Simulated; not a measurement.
# ZrSe3: the cost of one run

Method: DFT PBEsol, scalar-relativistic, plane waves, PAW.

1 further run of the same task is left out (set aside as unsound or not needed). Runs told in other sessions of the task aren't counted.

### Step 1. The system as given

Symmetry: P2_1/m, No. 11, monoclinic system. The conventional cell has a = 5.080 Å, b = 3.602 Å, c = 9.090 Å, α = 90.00°, β = 97.10°, γ = 90.00°. Zr (site symmetry m) is surrounded by 8 S at 2.59 to 2.69 Å. S (site symmetry m) is surrounded by 1 S at 2.08 Å and 2 Zr at 2.60 Å. S (site symmetry m) is surrounded by 4 Zr at 2.59 to 2.69 Å.

As a file:

```
Zr S
1.0
     5.08011    0.00000    0.01205
     0.00000    3.60162    0.00000
    -1.14443    0.00000    9.01806
Zr S
2 6
Direct
  0.28368 0.75000 0.65246
  0.71632 0.25000 0.34754
  0.88257 0.75000 0.17524
  0.11743 0.25000 0.82476
  0.23791 0.25000 0.44546
  0.76209 0.75000 0.55454
  0.52672 0.25000 0.82458
  0.47328 0.75000 0.17542
```

It goes back to an entry of the Materials Project, which need not be the stable form.

It is the result of an earlier relaxation at this level (volume 20.63 Å³/atom; gap on the mesh: 0.93 eV).

### Step 2. The substitution S → Se

ZrSe3 starts from the relaxed positions of ZrS3, with all lengths scaled by 1.061, a guess from tabulated radii.

### Step 3. Quick check of gap, pressure and forces (ZrSe3)

The input, input.yaml:

```yaml
crystal:
  lattice:
    - [5.3877879144, 0.0, 0.0127764499]
    - [0.0, 3.8197511332, 0.0]
    - [-1.2137399206, 0.0, 9.5642384773]
  atoms:
    - { symbol: Zr, position: [0.2836845979, 0.75, 0.6524595804] }
    - { symbol: Zr, position: [0.7163154021, 0.25, 0.3475404196] }
    - { symbol: Se, position: [0.8825683593, 0.75, 0.1752435316] }
    - { symbol: Se, position: [0.1174316407, 0.25, 0.8247564684] }
    - { symbol: Se, position: [0.2379080955, 0.25, 0.4454563652] }
    - { symbol: Se, position: [0.7620919045, 0.75, 0.5545436348] }
    - { symbol: Se, position: [0.5267160274, 0.25, 0.8245808121] }
    - { symbol: Se, position: [0.4732839726, 0.75, 0.1754191879] }
basis:
  ecutwfc: 420
kpoints:
  mp_grid: { grid: [4, 6, 2] }
hamiltonian:
  xc: pbesol
scf:
  occupations: { method: gaussian, width: 0.1 }
output:
  forces: true
  stress: true
  eigenvalues: true
```

The run is started by

```console
$ dft run input.yaml --threads 2 --pin off --max-ram 5120MiB --backend cpu --events-out ev --progress --plain --runs-dir out
```

What time and memory should one allow on 2 threads of Arm Neoverse V2, shared host?

About 6.6 s, with a peak of 0.62 GiB.
